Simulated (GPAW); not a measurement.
KAlO3:

```xyz
5
Lattice="3.8670 0.0000 0.0000 0.0000 3.8670 0.0000 0.0000 0.0000 3.8670" Properties=species:S:1:pos:R:3 pbc="T T T"
K     0.0000    0.0000    0.0000
Al    1.9335    1.9335    1.9335
O     0.0000    1.9335    1.9335
O     1.9335    0.0000    1.9335
O     1.9335    1.9335    0.0000
```

The cell comes from a database or a generator and needn't be the stable form of this composition.

Program: GPAW 26.7.0. Alike in all runs: no spin polarisation; cell as given; smearing fermi-dirac 0.05 eV.

**Question.** Order these runs on this cell by their pressure, lowest first.
A. level PBEsol; potentials or basis PAW data sets generated in the run's folder for this functional, pw; k mesh 6 × 6 × 6; cutoff (eV) 600; maxiter 120; convergence default
B. level r2SCAN; potentials or basis GPAW PAW data sets (gpaw-data 1.2.1), pw; k mesh 7 × 7 × 7; cutoff (eV) 800; maxiter 150; band path GXMGRX,MR; band points 100
C. level LDA; potentials or basis the program's PAW data sets (release 1.2.1) made for this functional, pw; k mesh 6 × 6 × 6; cutoff (eV) 600; maxiter 120; convergence default

**Answer.** C (-15.1 GPa), A (-10.0 GPa), B (-5.1 GPa).

Caveats: the cutoff is short for stress and forces, so pressures can be off by a GPa or more (some runs); the PAW data sets were made with another functional, which shifts forces and pressure a little (some runs); so large a pressure means that the cell lies far from this level's equilibrium, or that cutoff or potentials fall short (some runs).

Not every run made on this cell is shown here.

Wall-clock times with 5 atoms in the input: LDA single point, 22 s on one thread of AMD EPYC 7R43 (Zen 3); PBEsol single point, 27 s on one thread of AMD EPYC 7R43 (Zen 3); r2SCAN band structure, 4.6 min on one thread of Arm Neoverse V2. The times give a sense of scale, and aren't a controlled comparison. The hosts were shared with other jobs, which can slow a run.
